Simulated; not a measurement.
# Al2O3: biaxial against axial strain

The task, for Al2O3: strain the cell in the xy plane and along z independently.

Program: an electronic-structure code. Level of theory: DFT r2SCAN, scalar-relativistic, plane waves, PAW. These are calculated values, not measurements.

## (1) Starting point

The structure is trigonal, space group R3m (No. 160). Conventional cell: a = 3.002 Å, b = 3.002 Å, c = 17.300 Å, α = 90.00°, β = 90.00°, γ = 120.00°. Around Al (site symmetry 3m) lie 6 O at 1.96 to 1.98 Å. Al (site symmetry 3m) has 5 O at 1.73 to 1.96 Å as nearest neighbours. O (site symmetry 3m) is surrounded by 3 Al at 1.73 Å. Around O (site symmetry 3m) lie 4 Al at 1.92 to 1.98 Å. Around O (site symmetry 3m) lie 4 Al at 1.96 Å.

As a file:

```cif
data_structure
_symmetry_space_group_name_H-M 'P 1'
_symmetry_Int_Tables_number 1
_cell_length_a 6.0215
_cell_length_b 6.0215
_cell_length_c 6.0215
_cell_angle_alpha 28.866
_cell_angle_beta 28.866
_cell_angle_gamma 28.866
_cell_volume 45.00
loop_
_atom_site_label
_atom_site_type_symbol
_atom_site_fract_x
_atom_site_fract_y
_atom_site_fract_z
_atom_site_occupancy
Al1 Al 0.80706 0.80706 0.80706 1
Al2 Al 0.30674 0.30674 0.30674 1
O1 O 0.97183 0.97183 0.97183 1
O2 O 0.41788 0.41788 0.41788 1
O3 O 0.19349 0.19349 0.19349 1
```

It goes back to an entry of the Materials Project, which need not be the stable form.

No relaxation comes first: the listed cell is the starting point.

## (2) Zero of energy

The reference gives a free energy of -2794.7804 eV, pressure 0.68 GPa, largest force 0.023 eV/Å and gap on the mesh 5.09 eV. It was computed beforehand with the settings of the runs below.

## (3) The scan: biaxial against axial strain

The cell is strained by p along both x and y and by q along z, with fractional coordinates fixed.

## (4) p = -0.080, q = -0.080

Input file input.yaml:

```yaml
crystal:
  lattice:
    - [1.3807757882, 0.797191273, 5.3053766776]
    - [-1.3807757882, 0.797191273, 5.3053766776]
    - [0.0, -1.594382546, 5.3053766776]
  atoms:
    - { symbol: Al, position: [0.80706128, 0.80706128, 0.80706128] }
    - { symbol: Al, position: [0.30673961, 0.30673961, 0.30673961] }
    - { symbol: O, position: [0.97182741, 0.97182741, 0.97182741] }
    - { symbol: O, position: [0.41787587, 0.41787587, 0.41787587] }
    - { symbol: O, position: [0.19349481, 0.19349481, 0.19349481] }
basis:
  ecutwfc: 500
kpoints:
  mp_grid: { grid: [12, 12, 12] }
hamiltonian:
  xc: r2scan
scf:
  occupations: { method: gaussian, width: 0.05 }
output:
  forces: true
  stress: true
  eigenvalues: true
```

Run with:

```bash
dft run input.yaml --threads 1 --pin off --max-ram 2560MiB --backend cpu --events-out ev --progress --plain --runs-dir out
```

Output, shortened:

```text
Warning: RAYON_NUM_THREADS=1 ignored (pool sized by the plan → 1); use --threads N
[...]
Pseudopotentials: kind: paw
Pseudopotential: Al, paw, valence charge 3, recommended cutoff 500 eV (meta_gga), Al.paw
Pseudopotential: O, paw, valence charge 6, recommended cutoff 500 eV (meta_gga), O.paw
Functional definition: r2SCAN
[...]
Crystal: 5 atoms, lattice volume = 35.039 Å³
Basis set: ecut = 500 eV, 865 PW (Γ), FFT grids on a1−a3, a2−a3, a3, exchange–correlation on 96×96×180 points (64 copies of the dense FFT grid, shifted against one another)
Bands: 17, of which v1, the nominal top of the filled ones, is band 12 counted from 1 (11 counted from 0)
Symmetry: 6 space group operations
Space group: R3m (ITA 160), of the structure as read, at distance tolerance 3.3e-5 Å
k-points: 189 of 1728 (time reversal used)
[...]
SCF iter   1: F=—  HF=-2791.949717 eV  |F-HF|=—  |Δ(HF+E_count)|=         —  Δρ=1.06e-2  dr2=3.01e-2  dr2_τ=6.11e-1  ethr=1.77e-3  ⟨swp⟩=6.5  Hψ=20173  notcnv=0
[...]
SCF iter   7: F=-2792.265069 eV  HF=-2792.265069 eV  |F-HF|=1.63e-8  |Δ(HF+E_count)|=   1.12e-7  Δρ=1.06e-5  dr2=2.63e-8  dr2_τ=4.57e-9  ethr=4.17e-10  ⟨swp⟩=6.2  Hψ=14286  notcnv=0
[...]
SCF converged after 7 iterations
Free energy (F): -2792.265069 eV
[...]
E sigma→0 (E₀):  -2792.265069 eV
Fermi energy:    14.871973 eV
[...]
--- Forces (eV/Å), atoms counted from 1 ---
  atom   1  Al    -0.00000000     0.00000000    -0.12049582
  atom   2  Al     0.00000000    -0.00000000    -0.12518166
  atom   3  O      0.00000000    -0.00000000    -0.05323936
  atom   4  O      0.00000000     0.00000000    -0.66844010
  atom   5  O      0.00000000    -0.00000000     0.96714095
[...]
--- Stress (GPa, compression-positive) ---
      103.490359       0.000000       0.000000
        0.000000     103.490359       0.000000
        0.000000       0.000000      87.754517
  P = ⅓ Tr σ = 98.2451 GPa (982.451 kbar)
--- Band table (eV; the first three rows and the last of 189) ---
  k-point 0: bands = ["-11.8101", "-9.4242", "-8.0869", "4.8985", "5.4766", "6.3521", "6.3521", "8.2904", "8.2904", "9.6919", "9.6919", "11.1211", "18.6228", "21.2509", "22.2708", "26.8468"]
[...]
```

Wall time 10 s (1 thread of Intel Xeon 6975P-C (Granite Rapids), shared host); peak memory 0.58 GiB.

## (5) Point p = -0.080, q = 0.000

input.yaml, as its differences from that of step 4:

```diff
@@ -2,5 +2,5 @@
   lattice:
-    - [1.3807757882, 0.797191273, 5.3053766776]
-    - [-1.3807757882, 0.797191273, 5.3053766776]
-    - [0.0, -1.594382546, 5.3053766776]
+    - [1.3807757882, 0.797191273, 5.76671378]
+    - [-1.3807757882, 0.797191273, 5.76671378]
+    - [0.0, -1.594382546, 5.76671378]
   atoms:
@@ -23 +23,5 @@
   eigenvalues: true
+  write_density: true
+  write_potential: true
+  elf: true
+  volumetric_format: npy
```

Run with:

```bash
dft run input.yaml --threads 1 --pin off --max-ram 2560MiB --backend cpu --events-out ev --progress --plain --runs-dir out
```

Output:

```text
Warning: RAYON_NUM_THREADS=1 ignored (pool sized by the plan → 1); use --threads N
basis.fft_grid_basis auto: the FFT boxes are laid along the combinations [[1, -1, 0], [0, 1, 0], [0, -1, 1]] of the cell's own vectors, 2.762, 5.983 and 2.762 Å long. The dense box has 24×45×24 points. Along the cell's own vectors, as sized, it would have 45×45×45, 3.52 times as many. Of the 6 symmetry operations that the crystal satisfies within crystal.symmetry.tolerance (time reversal apart; of a slab, those that keep its plane) the dense box along the cell's own vectors carries 6, and the one as laid loses 4 of those. basis.fft_grid_basis: typed keeps the cell's own vectors: state it where this run's energies or levels are differenced outside the engine with another run's, or held beside a run that keeps those vectors. Those combinations have planes normal to reciprocal vector 3, as the cell's own vectors have. Each planar average written beside output.write_density, output.write_potential has a row for each plane of the box: 24. The volumetric files lie along those combinations, not along the cell's own vectors: a cube or XSF file states them, and fields.json those of NumPy files.
Engine: dft, x86_64-unknown-linux-gnu
[... 4 set-up lines as earlier in the session ...]
  parameter k0 = 0.174
  parameter k1 = 0.065
  parameter a1 = 4.9479
  exchange = r2scan_x(k0 = k0, k1 = k1, a1 = a1)
  correlation = r2scan_c
Crystal: 5 atoms, lattice volume = 38.086 Å³
Basis set: ecut = 500 eV, 933 PW (Γ), FFT grids on a1−a2, a2, −a2+a3, exchange–correlation on 96×180×96 points (64 copies of the dense FFT grid, shifted against one another)
Bands: 17, of which v1, the nominal top of the filled ones, is band 12 counted from 1 (11 counted from 0)
[... 1 set-up line as earlier in the session ...]
Space group: R3m (ITA 160), of the structure as read, at distance tolerance 3.4e-5 Å
k-points: 189 of 1728 (time reversal used)
Non-local potential: Al, projectors of the file, l = 0: 2, l = 1: 2, l = 2: 1
Non-local potential: O, projectors of the file, l = 0: 2, l = 1: 2, l = 2: 1
PAW form: soft (Blöchl's): semilocal exchange-correlation on the pseudo side does not see the compensation charge
PAW frozen core: Al, regenerated for the run's functional (the file was generated under x = pbe(κ = 0.804, μ = 0.2195149727645171), c = pbe(β = 0.06672455060314922))
PAW frozen core: O, regenerated for the run's functional (the file was generated under x = pbe(κ = 0.804, μ = 0.2195149727645171), c = pbe(β = 0.06672455060314922))
PAW one-centre angular grid: Al, 302 points (default); XC on 160 Gauss nodes
PAW one-centre angular grid: O, 302 points (default); XC on 160 Gauss nodes
Initial density: superposition of atomic densities (neutral atoms: chi_scale 0, normalization atom), corrected by the library's trained network
Initial wavefunctions: pseudopotential atomic-orbital guess
Functional: x = r2scan, c = r2scan; τ floored in thin density (d = 2e-4 eV/Å³)
SCF iter   1: F=—  HF=-2792.982921 eV  |F-HF|=—  |Δ(HF+E_count)|=         —  Δρ=9.58e-3  dr2=3.15e-2  dr2_τ=5.15e-1  ethr=1.77e-3  ⟨swp⟩=6.2  Hψ=19553  notcnv=0
preconditioner: auto → none  [insulator: Δε(μ)=7.019 eV  Ē_g=20.295 eV  σ=0.050 eV  W_gap=1.00  n_scr=4 (ndim 8)  ℏωp=29.5 eV  f_vac=0.000  D(μ)=0.00/eV (n_scr^D=0)  ε∞_Penn≈3.1]
SCF iter   2: F=—  HF=-2793.260622 eV  |F-HF|=—  |Δ(HF+E_count)|=   2.78e-1  Δρ=5.72e-3  dr2=5.23e-3  dr2_τ=9.08e-4  ethr=1.31e-4  ⟨swp⟩=3.0  Hψ=8480  notcnv=0  defer=189
SCF iter   3: F=—  HF=-2793.260666 eV  |F-HF|=—  |Δ(HF+E_count)|=   4.39e-5  Δρ=1.95e-3  dr2=8.10e-4  dr2_τ=1.46e-4  ethr=2.18e-5  ⟨swp⟩=2.8  Hψ=5706  notcnv=0  defer=189
SCF iter   4: F=—  HF=-2793.260561 eV  |F-HF|=—  |Δ(HF+E_count)|=   1.05e-4  Δρ=8.80e-4  dr2=2.35e-4  dr2_τ=4.18e-5  ethr=3.38e-6  ⟨swp⟩=2.0  Hψ=4981  notcnv=0  defer=189
SCF iter   5: F=—  HF=-2793.260497 eV  |F-HF|=—  |Δ(HF+E_count)|=   6.46e-5  Δρ=9.52e-5  dr2=1.78e-6  dr2_τ=3.63e-7  ethr=9.79e-7  ⟨swp⟩=2.1  Hψ=4258  notcnv=0  defer=189
SCF iter   6: F=—  HF=-2793.260497 eV  |F-HF|=—  |Δ(HF+E_count)|=   7.57e-7  Δρ=3.76e-5  dr2=2.13e-7  dr2_τ=3.95e-8  ethr=7.41e-9  ⟨swp⟩=2.0  Hψ=4872  notcnv=0  defer=189
SCF iter   7: F=-2793.260498 eV  HF=-2793.260498 eV  |F-HF|=1.83e-8  |Δ(HF+E_count)|=   1.68e-7  Δρ=1.07e-5  dr2=2.90e-8  dr2_τ=4.76e-9  ethr=4.17e-10  ⟨swp⟩=13.4  Hψ=25502  notcnv=0
SCF 1 converged in 7 iterations: F = -2793.260498 eV  dr2 = 2.90e-8
SCF converged after 7 iterations
Free energy (F): -2793.260498 eV
Harris-Foulkes:  -2793.260498 eV  (|F-HF|=1.83e-8)
Internal energy: -2793.260498 eV  (E = F + TS)
E sigma→0 (E₀):  -2793.260498 eV
Fermi energy:    13.091103 eV
--- Per-component energies (eV) ---
  E_band       = 40.650929
  E_kinetic    = 614.813687
  E_local      = -959.201239  (includes V_loc(G=0)·N_el)
  E_nonlocal   = 164.673191
  E_hartree    = 358.472457
  E_xc         = -304.998512
  E_vxc        = -394.855882  (∫ρ·V_xc dr)
  E_paw        = -1432.705053  (= ΣΔE_a)
  E_vpaw       = -125.308982  (= ΣTr[D̂ρ^β])
  E_aug_tail   = 0.003681  (compensation charges beyond the density's cutoff)
  E_vtau       = 23.581747  (kinetic-family band-sum trace: ∫τ·v_τ [+ j·A + Jᵃ·Aᵃ] dr)
  E_ewald      = -1234.102671
  E_core_change = -0.216039  (= ΣΔE_core)
  E_smearing   = -0.000000  (= −TS)
  E_closure    = -0.000000  (closes the sum)
  Σ components = -2793.260498   (vs F -2793.260498, Δ=0.00e0)
--- Forces (eV/Å), atoms counted from 1 ---
  atom   1  Al     0.00000000     0.00000000    -0.39389092
  atom   2  Al     0.00000000     0.00000000     0.25250567
  atom   3  O      0.00000000     0.00000000    -0.08480113
  atom   4  O      0.00000000     0.00000000    -0.99804763
  atom   5  O      0.00000000    -0.00000000     1.22371277
  max |Σ_I F_I| component: 5.21e-4 eV/Å
--- Stress (GPa, compression-positive) ---
       81.735016       0.000000       0.000000
        0.000000      81.735016       0.000000
        0.000000       0.000000      22.007782
  P = ⅓ Tr σ = 61.8259 GPa (618.259 kbar)
--- Band table (eV; the first three rows and the last of 189) ---
  k-point 0: bands = ["-12.8725", "-10.6003", "-8.9138", "3.8349", "3.9482", "4.5874", "4.5874", "7.8536", "7.8536", "8.9380", "8.9380", "9.5737", "16.6085", "19.9610", "20.3219", "25.3561", "25.3809"]
  k-point 1: bands = ["-12.7835", "-10.5275", "-8.8628", "3.6036", "3.8926", "4.5524", "4.6819", "7.6070", "7.7660", "8.5859", "8.9057", "9.4730", "16.9627", "20.3008", "20.5696", "24.7389", "25.1464"]
  k-point 2: bands = ["-12.5306", "-10.3181", "-8.7274", "3.0122", "3.7489", "4.4586", "4.8445", "6.9527", "7.5408", "7.8826", "8.8115", "9.1880", "17.7125", "20.9239", "21.2454", "23.7225", "24.6702"]
  k-point 188: bands = ["-12.7233", "-11.0842", "-8.4730", "2.1278", "4.5829", "4.5829", "7.3484", "7.4418", "7.8918", "7.8918", "8.9019", "8.9019", "17.6793", "19.2772", "19.8870", "25.2567", "25.2567"]
```

Wall time 17 s (1 thread of Intel Xeon 6975P-C (Granite Rapids), shared host); peak memory 0.59 GiB.

The maps below are laid out on this run's own conventional cell (a, b, c = 2.762, 2.762, 17.300 Å).

Density in a lattice plane of the grid's cell (edges 2.76 and 17.30 Å, at 0.000 of the third edge), which holds Al and O.

Values in e/Å³, 12 rows by 6 columns:
```
0.40 0.27 0.17 0.16 0.17 0.27
0.07 0.17 0.41 0.53 0.41 0.17
0.13 0.22 0.51 0.77 0.51 0.22
0.08 0.14 0.37 0.57 0.37 0.14
0.05 0.08 0.17 0.24 0.17 0.08
0.11 0.17 0.42 0.67 0.42 0.17
7.47 3.65 0.54 0.16 0.54 3.66
0.10 0.15 0.36 0.49 0.36 0.15
0.53 0.34 0.16 0.13 0.16 0.34
3.72 1.80 0.44 0.17 0.44 1.79
0.07 0.15 0.50 0.89 0.50 0.15
3.42 1.56 0.38 0.14 0.38 1.56
```
Columns run along the first of these edges and rows up along the second, over one cell in 6 and 12 even steps from the bottom left corner. Atoms in the plane (fractional): Al at (0.00, 0.81), Al at (0.00, 0.31), O at (0.00, 0.97), O at (0.00, 0.42), O at (1.00, 0.19).

ELF in the same plane.

Ten even steps from '0' (0.01) to '9' (0.85):
```
896069
002520
038883
001110
037873
001110
028982
002420
015751
016961
995059
796069
521312
008980
950105
397079
872027
017971
003630
995059
```
Columns run along the first of these edges and rows up along the second, over one cell in 6 and 20 even steps from the bottom left corner. Atoms in the plane (fractional): Al at (0.00, 0.81), Al at (0.00, 0.31), O at (0.00, 0.97), O at (0.00, 0.42), O at (1.00, 0.19).

Both are smooth fields of the valence electrons: close to the nuclei they are not physical.

The highest ELF values outside the cores: 0.87 on the O–Al line, 0.7 Å from O; 0.87 in the shell around O, 0.7 Å from O.

## (6) Point p = -0.080, q = 0.080

input.yaml, as its differences from that of step 5:

```diff
@@ -2,5 +2,5 @@
   lattice:
-    - [1.3807757882, 0.797191273, 5.76671378]
-    - [-1.3807757882, 0.797191273, 5.76671378]
-    - [0.0, -1.594382546, 5.76671378]
+    - [1.3807757882, 0.797191273, 6.2280508824]
+    - [-1.3807757882, 0.797191273, 6.2280508824]
+    - [0.0, -1.594382546, 6.2280508824]
   atoms:
@@ -23,5 +23 @@
   eigenvalues: true
-  write_density: true
-  write_potential: true
-  elf: true
-  volumetric_format: npy
```

Run with:

```bash
dft run input.yaml --threads 1 --pin off --max-ram 2560MiB --backend cpu --events-out ev --progress --plain --runs-dir out
```

Output, shortened:

```text
Warning: RAYON_NUM_THREADS=1 ignored (pool sized by the plan → 1); use --threads N
[...]
[... 4 set-up lines as earlier in the session ...]
[...]
Crystal: 5 atoms, lattice volume = 41.133 Å³
Basis set: ecut = 500 eV, 1007 PW (Γ), FFT grids on a1−a3, a2−a3, a3, exchange–correlation on 96×96×192 points (64 copies of the dense FFT grid, shifted against one another)
Bands: 17, of which v1, the nominal top of the filled ones, is band 12 counted from 1 (11 counted from 0)
[... 1 set-up line as earlier in the session ...]
Space group: R3m (ITA 160), of the structure as read, at distance tolerance 3.5e-5 Å
k-points: 189 of 1728 (time reversal used)
[...]
SCF converged after 7 iterations
Free energy (F): -2793.250971 eV
[...]
E sigma→0 (E₀):  -2793.250971 eV
Fermi energy:    11.475086 eV
[...]
--- Forces (eV/Å), atoms counted from 1 ---
  atom   1  Al    -0.00000000     0.00000000    -0.50353084
  atom   2  Al     0.00000000     0.00000000     0.46395786
  atom   3  O      0.00000000     0.00000000    -0.13738053
  atom   4  O      0.00000000    -0.00000000    -0.40453856
  atom   5  O      0.00000000    -0.00000000     0.58175559
[...]
--- Stress (GPa, compression-positive) ---
       68.329246       0.000000       0.000000
        0.000000      68.329246       0.000000
        0.000000       0.000000     -19.999594
  P = ⅓ Tr σ = 38.8863 GPa (388.863 kbar)
--- Band table (eV; the first three rows and the last of 189) ---
  k-point 0: bands = ["-14.3416", "-11.1787", "-9.5252", "2.3045", "2.8206", "2.8206", "3.1873", "7.5658", "7.5658", "8.2273", "8.4334", "8.4334", "14.5164", "18.6098", "19.0146", "22.4474"]
[...]
```

Run time: 12 s. Hardware: 1 thread of Intel Xeon 6975P-C (Granite Rapids), shared host; peak memory 0.61 GiB.

## (7) At p = 0.000, q = -0.080

input.yaml, as its differences from that of step 6:

```diff
@@ -2,5 +2,5 @@
   lattice:
-    - [1.3807757882, 0.797191273, 6.2280508824]
-    - [-1.3807757882, 0.797191273, 6.2280508824]
-    - [0.0, -1.594382546, 6.2280508824]
+    - [1.500843248, 0.8665122532, 5.3053766776]
+    - [-1.500843248, 0.8665122532, 5.3053766776]
+    - [0.0, -1.7330245065, 5.3053766776]
   atoms:
```

Run with:

```bash
dft run input.yaml --threads 1 --pin off --max-ram 2560MiB --backend cpu --events-out ev --progress --plain --runs-dir out
```

Output, shortened:

```text
Warning: RAYON_NUM_THREADS=1 ignored (pool sized by the plan → 1); use --threads N
[...]
[... 4 set-up lines as earlier in the session ...]
[...]
Crystal: 5 atoms, lattice volume = 41.398 Å³
Basis set: ecut = 500 eV, 1075 PW (Γ), FFT grids on a1−a3, a2−a3, a3, exchange–correlation on 96×96×180 points (64 copies of the dense FFT grid, shifted against one another)
Bands: 17, of which v1, the nominal top of the filled ones, is band 12 counted from 1 (11 counted from 0)
[... 2 set-up lines as earlier in the session ...]
k-points: 189 of 1728 (time reversal used)
[...]
SCF converged after 7 iterations
Free energy (F): -2794.296743 eV
[...]
E sigma→0 (E₀):  -2794.296743 eV
Fermi energy:    11.411459 eV
[...]
--- Forces (eV/Å), atoms counted from 1 ---
  atom   1  Al     0.00000000    -0.00000000     0.35700830
  atom   2  Al    -0.00000000     0.00000000    -0.38548599
  atom   3  O      0.00000000     0.00000000    -0.06066230
  atom   4  O      0.00000000    -0.00000000     0.75909663
  atom   5  O      0.00000000     0.00000000    -0.67015307
[...]
--- Stress (GPa, compression-positive) ---
       11.949812      -0.000000       0.000000
        0.000000      11.949812      -0.000000
        0.000000      -0.000000      45.813315
  P = ⅓ Tr σ = 23.2376 GPa (232.376 kbar)
--- Band table (eV; the first three rows and the last of 189) ---
  k-point 0: bands = ["-12.6603", "-10.4219", "-9.7258", "3.1569", "4.1841", "4.8748", "4.8748", "5.9334", "5.9334", "7.1667", "7.1667", "8.6832", "14.1398", "17.4745", "18.1237", "22.2588"]
[...]
```

Wall time 11 s (1 thread of Intel Xeon 6975P-C (Granite Rapids), shared host); peak memory 0.6 GiB.

## (8) p = 0.000, q = 0.080

input.yaml, as its differences from that of step 7:

```diff
@@ -2,5 +2,5 @@
   lattice:
-    - [1.500843248, 0.8665122532, 5.3053766776]
-    - [-1.500843248, 0.8665122532, 5.3053766776]
-    - [0.0, -1.7330245065, 5.3053766776]
+    - [1.500843248, 0.8665122532, 6.2280508824]
+    - [-1.500843248, 0.8665122532, 6.2280508824]
+    - [0.0, -1.7330245065, 6.2280508824]
   atoms:
@@ -23 +23,5 @@
   eigenvalues: true
+  write_density: true
+  write_potential: true
+  elf: true
+  volumetric_format: npy
```

Run with:

```bash
dft run input.yaml --threads 1 --pin off --max-ram 2560MiB --backend cpu --events-out ev --progress --plain --runs-dir out
```

Output, shortened:

```text
[...]
SCF converged after 8 iterations
Free energy (F): -2794.470644 eV
[...]
E sigma→0 (E₀):  -2794.470644 eV
Fermi energy:    8.637131 eV
[...]
--- Forces (eV/Å), atoms counted from 1 ---
  atom   1  Al     0.00000000     0.00000000    -0.21170210
  atom   2  Al     0.00000000    -0.00000000     0.20252902
  atom   3  O     -0.00000000    -0.00000000     0.02286050
  atom   4  O      0.00000000    -0.00000000     0.21531832
  atom   5  O      0.00000000     0.00000000    -0.22879942
[...]
--- Stress (GPa, compression-positive) ---
       -5.239078       0.000000      -0.000000
        0.000000      -5.239078       0.000000
       -0.000000       0.000000     -26.476910
  P = ⅓ Tr σ = -12.3184 GPa (-123.184 kbar)
--- Band table (eV; the first three rows and the last of 189) ---
  k-point 0: bands = ["-14.4673", "-12.2650", "-10.9986", "1.7347", "1.7706", "2.0107", "2.0107", "5.2097", "5.2097", "5.9414", "5.9414", "6.3482", "10.9260", "14.5334", "15.0957", "19.7068", "19.7723"]
[...]
```

It took 20 s on 1 thread of Intel Xeon 6975P-C (Granite Rapids), shared host; peak memory 0.63 GiB.

Axes a, b and c in the maps are those of this run's conventional cell (a, b, c = 3.002, 3.002, 18.684 Å).

Density in a lattice plane of the grid's cell (edges 3.00 and 18.68 Å, at 0.333 of the third edge), which holds Al and O.

Ten even steps from '0' (0.03 e/Å³) to '9' (7.12 e/Å³):
```
000000
000000
000000
000000
000494
000000
000000
000000
000152
000131
000000
000000
000000
000494
000000
000000
000000
000000
000000
000000
```
Columns run along the first of these edges and rows up along the second, over one cell in 6 and 20 even steps from the bottom left corner. Atoms in the plane (fractional): Al at (0.67, 0.14), Al at (0.67, 0.64), O at (0.67, 0.31), O at (0.67, 0.75), O at (0.67, 0.53).

ELF in the same plane.

Values, 12 rows by 6 columns:
```
0.07 0.09 0.07 0.03 0.01 0.03
0.51 0.78 0.50 0.09 0.04 0.09
0.61 0.08 0.59 0.80 0.34 0.79
0.44 0.58 0.43 0.06 0.04 0.06
0.06 0.08 0.07 0.40 0.74 0.41
0.51 0.10 0.51 0.82 0.78 0.81
0.60 0.79 0.60 0.10 0.02 0.13
0.43 0.06 0.43 0.81 0.81 0.80
0.07 0.14 0.07 0.25 0.46 0.25
0.50 0.51 0.50 0.15 0.01 0.19
0.60 0.68 0.59 0.26 0.09 0.25
0.45 0.60 0.44 0.10 0.03 0.12
```
Columns run along the first of these edges and rows up along the second, over one cell in 6 and 12 even steps from the bottom left corner. Atoms in the plane (fractional): Al at (0.67, 0.14), Al at (0.67, 0.64), O at (0.67, 0.31), O at (0.67, 0.75), O at (0.67, 0.53).

Both are smooth fields of the valence electrons: close to the nuclei they are not physical.

Outside the cores ELF peaks at 0.86 on the O–Al line, 0.7 Å from O; 0.86 in the shell around O, 0.7 Å from O.

(Continued in part 2 of 2.)
